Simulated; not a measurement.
# LaInO3: lattice vibrations and screening

The task, for LaInO3: relax the cell, tighten the relaxation for response calculations and compute the phonons at Γ and, if it has a gap, its response to an electric field.

Program: an electronic-structure code. Level of theory: DFT PBE, scalar-relativistic, plane waves, PAW. These are calculated values, not measurements.

## 1. The system as given

It takes space group Pnma (No. 62, orthorhombic). Conventional cell: a = 5.940 Å, b = 8.216 Å, c = 5.723 Å, α = 90.00°, β = 90.00°, γ = 90.00°. La (site symmetry m) is surrounded by 6 O at 2.35 to 2.67 Å. Around In (site symmetry -1) lie 6 O at 2.11 to 2.22 Å. O (site symmetry m) is surrounded by 2 In at 2.16 Å and 2 La at 2.35 to 2.58 Å. O (site symmetry 1) is surrounded by 2 In at 2.11 to 2.22 Å and 2 La at 2.42 to 2.67 Å.

Coordinates:

```
La In O
1.0
     5.94040    0.00000    0.00000
     0.00000    8.21580    0.00000
     0.00000    0.00000    5.72290
La In O
4 4 12
Direct
  0.94490 0.25000 0.01690
  0.55510 0.75000 0.51690
  0.44490 0.25000 0.48310
  0.05510 0.75000 0.98310
  0.00000 0.00000 0.50000
  0.50000 0.00000 0.00000
  0.50000 0.50000 0.00000
  0.00000 0.50000 0.50000
  0.02900 0.25000 0.61500
  0.47100 0.75000 0.11500
  0.52900 0.25000 0.88500
  0.97100 0.75000 0.38500
  0.20900 0.06230 0.19200
  0.29100 0.93770 0.69200
  0.70900 0.43770 0.30800
  0.79100 0.56230 0.80800
  0.79100 0.93770 0.80800
  0.70900 0.06230 0.30800
  0.29100 0.56230 0.69200
  0.20900 0.43770 0.19200
```

The structure comes from the Crystallography Open Database.

## 2. Quick check of gap, pressure and forces

Contents of input.yaml:

```yaml
crystal:
  lattice:
    - [5.9404, 0.0, 0.0]
    - [0.0, 8.2158, 0.0]
    - [0.0, 0.0, 5.7229]
  atoms:
    - { symbol: La, position: [0.9449, 0.25, 0.0169] }
    - { symbol: La, position: [0.5551, 0.75, 0.5169] }
    - { symbol: La, position: [0.4449, 0.25, 0.4831] }
    - { symbol: La, position: [0.0551, 0.75, 0.9831] }
    - { symbol: In, position: [0.0, 0.0, 0.5] }
    - { symbol: In, position: [0.5, 0.0, 0.0] }
    - { symbol: In, position: [0.5, 0.5, 0.0] }
    - { symbol: In, position: [0.0, 0.5, 0.5] }
    - { symbol: O, position: [0.029, 0.25, 0.615] }
    - { symbol: O, position: [0.471, 0.75, 0.115] }
    - { symbol: O, position: [0.529, 0.25, 0.885] }
    - { symbol: O, position: [0.971, 0.75, 0.385] }
    - { symbol: O, position: [0.209, 0.0623, 0.192] }
    - { symbol: O, position: [0.291, 0.9377, 0.692] }
    - { symbol: O, position: [0.709, 0.4377, 0.308] }
    - { symbol: O, position: [0.791, 0.5623, 0.808] }
    - { symbol: O, position: [0.791, 0.9377, 0.808] }
    - { symbol: O, position: [0.709, 0.0623, 0.308] }
    - { symbol: O, position: [0.291, 0.5623, 0.692] }
    - { symbol: O, position: [0.209, 0.4377, 0.192] }
basis:
  ecutwfc: 420
kpoints:
  mp_grid: { grid: [4, 2, 4] }
hamiltonian:
  xc: pbe
scf:
  occupations: { method: gaussian, width: 0.1 }
output:
  forces: true
  stress: true
  eigenvalues: true
```

On the command line:

```bash
> dft run input.yaml --threads 8 --pin off --max-ram 22528MiB --backend cpu --events-out ev --progress --plain --runs-dir out
```

Standard output (excerpt; [...] marks lines left out):

```text
[...]
SCF converged after 8 iterations
Free energy (F): -54220.570296 eV
[...]
E sigma→0 (E₀):  -54220.570296 eV
Fermi energy:    11.619822 eV
[...]
--- Forces (eV/Å), atoms counted from 1 ---
  atom   1  La     0.09753253     0.00000000     0.05508126
  atom   2  La    -0.09753253     0.00000000     0.05508126
  atom   3  La     0.09753253     0.00000000    -0.05508126
  atom   4  La    -0.09753253     0.00000000    -0.05508126
  atom   5  In     0.00000000     0.00000000    -0.00000000
  atom   6  In     0.00000000     0.00000000     0.00000000
  atom   7  In     0.00000000     0.00000000     0.00000000
  atom   8  In     0.00000000     0.00000000    -0.00000000
[...]
--- Stress (GPa, compression-positive) ---
        5.026250      -0.000000      -0.000000
       -0.000000       5.543575       0.000000
       -0.000000       0.000000       4.178757
  P = ⅓ Tr σ = 4.9162 GPa (49.162 kbar)
--- Band table (eV; the first three rows and the last of 18) ---
[...]
```

It took 6.2 s on 8 threads of Intel Xeon Platinum 8259CL at 2.50GHz (Skylake/Cascade Lake), shared host; peak memory 1.9 GiB.

From the probe: pressure 4.9 GPa, largest force 0.72 eV/Å, gap on this mesh 2.99 eV. 

## 3. Coarse relaxation

input.yaml: that of step 2 with these lines changed.

```diff
@@ -29,3 +29,3 @@
 kpoints:
-  mp_grid: { grid: [4, 2, 4] }
+  mp_grid: { grid: [4, 4, 4] }
 hamiltonian:
@@ -38 +38,6 @@
   eigenvalues: true
+relax:
+  adjacent_minimum: "off"
+  f_tol: 0.05
+  max_steps: 80
+  cell: { stress_tol: 0.5 }
```

On the command line:

```bash
> dft run input.yaml --threads 8 --pin off --max-ram 22528MiB --backend cpu --events-out ev --progress --plain --runs-dir out
```

Standard output:

```text
Warning: RAYON_NUM_THREADS=8 ignored (pool sized by the plan → 8); use --threads N
Engine: dft, x86_64-unknown-linux-gnu
Pseudopotentials: kind: paw
Pseudopotential: La, paw, valence charge 11, recommended cutoff 420 eV (normal), La.paw
Pseudopotential: In, paw, valence charge 13, recommended cutoff 420 eV (normal), In.paw
Pseudopotential: O, paw, valence charge 6, recommended cutoff 420 eV (normal), O.paw
Functional definition: PBE
  parameter kappa = 0.804
  parameter beta = 0.06672455060314922
  exchange = pbe_x(kappa = kappa, mu = beta*pi^2/3)
  correlation = pbe_c(beta = beta)
Crystal: 20 atoms, lattice volume = 279.307 Å³
Basis set: ecut = 420 eV, 5459 PW (Γ), exchange–correlation on 80×120×80 points (8 copies of the dense FFT grid, shifted against one another)
Bands: 104, of which v1, the nominal top of the filled ones, is band 84 counted from 1 (83 counted from 0)
Symmetry: 8 space group operations
Space group: Pnma (ITA 62), of the structure as read, at distance tolerance 6.5e-5 Å
k-points: 27 of 64
Non-local potential: La, projectors of the file, l = 0: 3, l = 1: 2, l = 2: 2, l = 3: 3
Non-local potential: In, projectors of the file, l = 0: 2, l = 1: 2, l = 2: 2, l = 3: 2
Non-local potential: O, projectors of the file, l = 0: 2, l = 1: 2, l = 2: 1
PAW form: soft (Blöchl's): semilocal exchange-correlation on the pseudo side does not see the compensation charge
PAW one-centre angular grid: La, 590 points (default); XC on 64 Gauss nodes
PAW one-centre angular grid: In, 590 points (default); XC on 64 Gauss nodes
PAW one-centre angular grid: O, 110 points (default); XC on 64 Gauss nodes
Initial density: superposition of atomic densities (neutral atoms: chi_scale 0, normalization atom), corrected by the library's trained network
Initial wavefunctions: pseudopotential atomic-orbital guess
Functional: x = pbe(κ = 0.804, μ = 0.2195149727645171), c = pbe(β = 0.06672455060314922)
SCF iter   1: F=—  HF=-54220.566730 eV  |F-HF|=—  |Δ(HF+E_count)|=         —  Δρ=2.41e-3  dr2=9.42e-3  ethr=1.77e-3  ⟨swp⟩=4.1  Hψ=10561  notcnv=0
preconditioner: auto → Resta (q_TF=auto, 2.507 Å⁻¹)  ε∞=5.6  [insulator: Δε(μ)=3.003 eV  Ē_g=13.131 eV  σ=0.100 eV  W_gap=1.00  n_scr=74 (ndim 8)  ℏωp=28.1 eV  f_vac=0.000  D(μ)=0.00/eV (n_scr^D=0)  ε∞_Penn≈5.6]
SCF iter   2: F=—  HF=-54220.569329 eV  |F-HF|=—  |Δ(HF+E_count)|=   2.60e-3  Δρ=1.36e-3  dr2=2.03e-3  ethr=5.61e-6  ⟨swp⟩=2.0  Hψ=5503  notcnv=0
SCF iter   3: F=—  HF=-54220.570633 eV  |F-HF|=—  |Δ(HF+E_count)|=   1.30e-3  Δρ=6.10e-4  dr2=7.29e-4  ethr=1.21e-6  ⟨swp⟩=2.0  Hψ=3852  notcnv=0
SCF iter   4: F=—  HF=-54220.570944 eV  |F-HF|=—  |Δ(HF+E_count)|=   3.11e-4  Δρ=8.93e-5  dr2=2.62e-5  ethr=4.34e-7  ⟨swp⟩=2.2  Hψ=4184  notcnv=0
SCF iter   5: F=—  HF=-54220.570836 eV  |F-HF|=—  |Δ(HF+E_count)|=   1.07e-4  Δρ=2.74e-5  dr2=2.27e-6  ethr=1.56e-8  ⟨swp⟩=2.3  Hψ=4489  notcnv=0
SCF iter   6: F=—  HF=-54220.570837 eV  |F-HF|=—  |Δ(HF+E_count)|=   9.58e-7  Δρ=1.81e-5  dr2=7.26e-7  ethr=1.35e-9  ⟨swp⟩=2.0  Hψ=4737  notcnv=0
SCF iter   7: F=—  HF=-54220.570837 eV  |F-HF|=—  |Δ(HF+E_count)|=   4.03e-8  Δρ=6.87e-6  dr2=1.23e-7  ethr=4.32e-10  ⟨swp⟩=2.0  Hψ=4725  notcnv=0
SCF iter   8: F=-54220.570837 eV  HF=-54220.570837 eV  |F-HF|=3.11e-9  |Δ(HF+E_count)|=   3.37e-8  Δρ=1.64e-6  dr2=8.85e-9  ethr=5.95e-11  ⟨swp⟩=10.9  Hψ=12173  notcnv=0
SCF 1 converged in 8 iterations: F = -54220.570837 eV  dr2 = 8.85e-9
relax step   1: F+E_penalty+E_count = -54220.57083734 eV  Δ(F+E_penalty+E_count) = +0.000e0 eV  max|allowed force component| = 6.166e-1 eV/Å  Δτ_max = 0.0000 Å  P = +4.915 GPa  Ω = 279.307 Å³  (8 SCF iters, dr2 threshold 1.00e-7 eV, accepted)
[... 14 lines left out ...]
relax step   2: F+E_penalty+E_count = -54220.81649753 eV  Δ(F+E_penalty+E_count) = -2.457e-1 eV  max|allowed force component| = 2.646e-1 eV/Å  Δτ_max = 0.1462 Å  P = -2.060 GPa  Ω = 292.662 Å³  energy of the carried Pulay correction = -4.700e-2 eV  (7 SCF iters, dr2 threshold 2.00e-6 eV, accepted)
[... 12 lines left out ...]
relax step   3: F+E_penalty+E_count = -54220.94953929 eV  Δ(F+E_penalty+E_count) = -1.330e-1 eV  max|allowed force component| = 1.424e-1 eV/Å  Δτ_max = 0.0627 Å  P = -0.505 GPa  Ω = 289.725 Å³  energy of the carried Pulay correction = -3.686e-2 eV  (7 SCF iters, dr2 threshold 2.00e-6 eV, accepted)
[... 12 lines left out ...]
relax step   4: F+E_penalty+E_count = -54220.97412274 eV  Δ(F+E_penalty+E_count) = -2.458e-2 eV  max|allowed force component| = 1.868e-1 eV/Å  Δτ_max = 0.0518 Å  P = +0.023 GPa  Ω = 288.725 Å³  energy of the carried Pulay correction = -3.338e-2 eV  (7 SCF iters, dr2 threshold 2.00e-6 eV, accepted)
[... 12 lines left out ...]
relax step   5: F+E_penalty+E_count = -54220.98253157 eV  Δ(F+E_penalty+E_count) = -8.409e-3 eV  max|allowed force component| = 2.964e-2 eV/Å  Δτ_max = 0.0297 Å  P = -0.098 GPa  Ω = 289.053 Å³  energy of the carried Pulay correction = -3.452e-2 eV  (7 SCF iters, dr2 threshold 2.00e-6 eV, accepted)
[... 9 lines left out ...]
relax step   6: F+E_penalty+E_count = -54221.02480268 eV  Δ(F+E_penalty+E_count) = -4.227e-2 eV  max|allowed force component| = 2.982e-2 eV/Å  Δτ_max = 0.0000 Å  P = +0.131 GPa  Ω = 289.053 Å³  stress off target by 2.42e-1 GPa  SCF on the basis re-selected at this cell (its energy is not comparable with the rows above)  (4 SCF iters)
basis re-selected at this cell: Δ(F+E_penalty+E_count) = -4.227e-2 eV, ΔP = +0.229 GPa vs the last step (what re-selecting the basis moved, of the pressure what is left beyond the Pulay correction that the steps carried, after the strain that the cell walked since its last selection, with what the two solves' SCF thresholds leave and, on support functions, any second-order correction that the steps lacked; it is no measure of the basis error at this ecutwfc). The dense FFT grid was sized anew with the basis: this SCF ran on 45×60×40 points, the steps before it on 40×60×40, so part of this shift can come from that change (see relax.cell in the input reference). This SCF's stress stands 2.42e-1 GPa from its target on what of the cell is left free (relax.cell.stress_tol is 5.00e-1 GPa) and its largest allowed force component is 2.98e-2 eV/Å (relax.f_tol is 5.00e-2 eV/Å): within both
SCF converged after 4 iterations
Free energy (F): -54221.024803 eV
Harris-Foulkes:  -54221.024803 eV  (|F-HF|=1.46e-8)
Internal energy: -54221.024803 eV  (E = F + TS)
E sigma→0 (E₀):  -54221.024803 eV
Fermi energy:    10.840263 eV
--- Per-component energies (eV) ---
  E_band       = 39.658009
  E_kinetic    = 3849.489804
  E_local      = -9115.703897  (includes V_loc(G=0)·N_el)
  E_nonlocal   = 2446.154421
  E_hartree    = 3455.662336
  E_xc         = -2302.778405
  E_vxc        = -2117.320452  (∫ρ·V_xc dr)
  E_paw        = -40207.467898  (= ΣΔE_a)
  E_vpaw       = -1934.313179  (= ΣTr[D̂ρ^β])
  E_aug_tail   = 0.028930  (compensation charges beyond the density's cutoff)
  E_ewald      = -12346.410094
  E_smearing   = -0.000000  (= −TS)
  E_closure    = -0.000000  (closes the sum)
  Σ components = -54221.024803   (vs F -54221.024803, Δ=0.00e0)
--- Forces (eV/Å), atoms counted from 1 ---
  atom   1  La     0.01161061    -0.00000000    -0.02982113
  atom   2  La    -0.01161061    -0.00000000    -0.02982113
  atom   3  La     0.01161061     0.00000000     0.02982113
  atom   4  La    -0.01161061     0.00000000     0.02982113
  atom   5  In    -0.00000000    -0.00000000     0.00000000
  atom   6  In    -0.00000000    -0.00000000     0.00000000
  atom   7  In     0.00000000    -0.00000000     0.00000000
  atom   8  In     0.00000000    -0.00000000    -0.00000000
  atom   9  O     -0.00277491     0.00000000    -0.02650119
  atom  10  O      0.00277491    -0.00000000    -0.02650119
  atom  11  O     -0.00277491     0.00000000     0.02650119
  atom  12  O      0.00277491     0.00000000     0.02650119
  atom  13  O     -0.00559370     0.01136371     0.00252049
  atom  14  O      0.00559370    -0.01136371     0.00252049
  atom  15  O     -0.00559370    -0.01136371    -0.00252049
  atom  16  O      0.00559370     0.01136371    -0.00252049
  atom  17  O      0.00559370    -0.01136371    -0.00252049
  atom  18  O     -0.00559370     0.01136371    -0.00252049
  atom  19  O      0.00559370     0.01136371     0.00252049
  atom  20  O     -0.00559370    -0.01136371     0.00252049
  max |Σ_I F_I| component: 1.73e-18 eV/Å
--- Stress (GPa, compression-positive) ---
        0.048883      -0.000000      -0.000000
       -0.000000       0.101241       0.000000
       -0.000000       0.000000       0.242361
  P = ⅓ Tr σ = 0.1308 GPa (1.308 kbar)
--- Band table (eV; the first three rows and the last of 27) ---
  k-point 0: bands = ["-20.4004", "-20.3738", "-20.3237", "-20.3036", "-7.6796", "-7.4712", "-7.4192", "-7.3961", "-7.3646", "-7.0947", "-6.9510", "-6.9421", "-6.7680", "-6.6308", "-6.4404", "-6.4175", "-4.2742", "-4.2338", "-4.2212", "-4.1831", "-4.0661", "-3.9249", "-3.6925", "-3.6794", "-3.6034", "-3.4906", "-3.0571", "-2.9157", "-2.9154", "-2.9096", "-2.9003", "-2.6910", "-2.6560", "-2.6524", "-2.6302", "-2.6100", "-2.5998", "-2.5947", "-2.5848", "-2.5720", "-2.5686", "-2.5660", "-2.5605", "-2.3467", "-2.2076", "-1.6161", "-1.5157", "-1.4847", "3.6155", "4.6318", "5.8193", "5.9016", "6.1640", "6.3508", "6.4682", "6.5915", "6.8739", "7.0487", "7.3097", "7.5227", "7.7584", "7.9861", "8.0042", "8.0770", "8.0969", "8.3288", "8.3673", "8.3727", "8.3993", "8.4747", "8.5064", "8.5615", "8.5760", "8.7094", "8.7611", "8.8078", "8.9973", "8.9996", "9.0684", "9.1452", "9.1507", "9.2241", "9.3128", "9.4753", "12.2052", "14.2609", "14.2830", "14.3063", "14.3266", "14.3602", "14.3785", "14.4130", "14.4342", "14.4446", "14.4637", "14.4807", "14.4853", "14.4866", "14.5066", "14.5080", "14.5378", "14.5396", "14.5506", "14.5825"]
[... 3 lines left out ...]
--- Relaxed structure (5 steps of the walk, 5 accepted, 1 SCFs on fresh bases) ---
  F+E_penalty+E_count = -54221.02480268 eV   max|allowed force component| = 2.982e-2 eV/Å   (the final SCF, on the basis selected at the relaxed cell)
  cell:  # Å, volume = 289.0527 Å³
    - [6.01471582387216, -1.7502319465383077e-33, -1.7501909333436506e-33]
    - [-2.4206376046006036e-33, 8.342580672354352, -7.261912813801811e-34]
    - [-2.360569765523109e-33, -5.058448458105892e-34, 5.760517165168484]
  atoms:
    - { symbol: La, position: [0.9437718261143268, 0.24999999999999997, 0.017955691315846622] }
    - { symbol: La, position: [0.556228173885673, 0.7499999999999998, 0.5179556913158466] }
    - { symbol: La, position: [0.4437718261143269, 0.24999999999999997, 0.48204430868415327] }
    - { symbol: La, position: [0.056228173885673, 0.7499999999999998, 0.9820443086841533] }
    - { symbol: In, position: [6.424469138692652e-19, 1.055724017123586e-20, 0.49999999999999994] }
    - { symbol: In, position: [0.49999999999999994, 1.055724017123539e-20, 4.546794831230917e-20] }
    - { symbol: In, position: [0.49999999999999994, 0.49999999999999994, 4.54679483123124e-20] }
    - { symbol: In, position: [6.42446913869266e-19, 0.49999999999999994, 0.49999999999999994] }
    - { symbol: O, position: [0.05004899232237209, 0.24999999999999997, 0.6199044931834781] }
    - { symbol: O, position: [0.44995100767762775, 0.7499999999999998, 0.11990449318347819] }
    - { symbol: O, position: [0.550048992322372, 0.24999999999999997, 0.8800955068165217] }
    - { symbol: O, position: [0.9499510076776276, 0.7499999999999998, 0.3800955068165218] }
    - { symbol: O, position: [0.19739781562146183, 0.06311742080363762, 0.19494622978864937] }
    - { symbol: O, position: [0.3026021843785381, 0.9368825791963621, 0.6949462297886492] }
    - { symbol: O, position: [0.6973978156214616, 0.4368825791963623, 0.3050537702113506] }
    - { symbol: O, position: [0.8026021843785381, 0.5631174208036376, 0.8050537702113506] }
    - { symbol: O, position: [0.8026021843785381, 0.9368825791963621, 0.8050537702113506] }
    - { symbol: O, position: [0.6973978156214616, 0.06311742080363762, 0.3050537702113506] }
    - { symbol: O, position: [0.3026021843785381, 0.5631174208036376, 0.6949462297886492] }
    - { symbol: O, position: [0.19739781562146183, 0.4368825791963623, 0.19494622978864937] }
```

Run time: 66 s. Hardware: 8 threads of Intel Xeon Platinum 8259CL at 2.50GHz (Skylake/Cascade Lake), shared host; peak memory 2.1 GiB.

The steps of the relaxation:

```
step  energy from step 1 (eV/cell)  largest force component (eV/Å)  pressure (GPa)  volume (Å³)
   1                        0.0000                          0.6166            4.92       279.31
   2                       -0.2457                          0.2646           -2.06       292.66
   3                       -0.3787                          0.1424           -0.51       289.73
   4                       -0.4033                          0.1868            0.02       288.72
   5                       -0.4117                          0.0296           -0.10       289.05
   6                       -0.4540                          0.0298            0.13       289.05
```

Step 1 is the start. Step 6 repeats the geometry before it on a plane-wave basis chosen anew for that cell, so its energy need not be comparable with the rows above.

|  | before | after | change |
| --- | --- | --- | --- |
| a (Å) | 5.940 | 6.015 | +1.3 % |
| b (Å) | 8.216 | 8.343 | +1.5 % |
| c (Å) | 5.723 | 5.761 | +0.7 % |
| volume (Å³/atom) | 13.97 | 14.45 | +3.5 % |
| shortest distance (Å) | 2.111 | 2.185 | +3.5 % |
| space group (0.01 Å) | Pnma | Pnma | same |

The run keeps the 8 symmetry operations of the start, so it could not have lowered the symmetry.

(Part 1 of 4 ends here.)
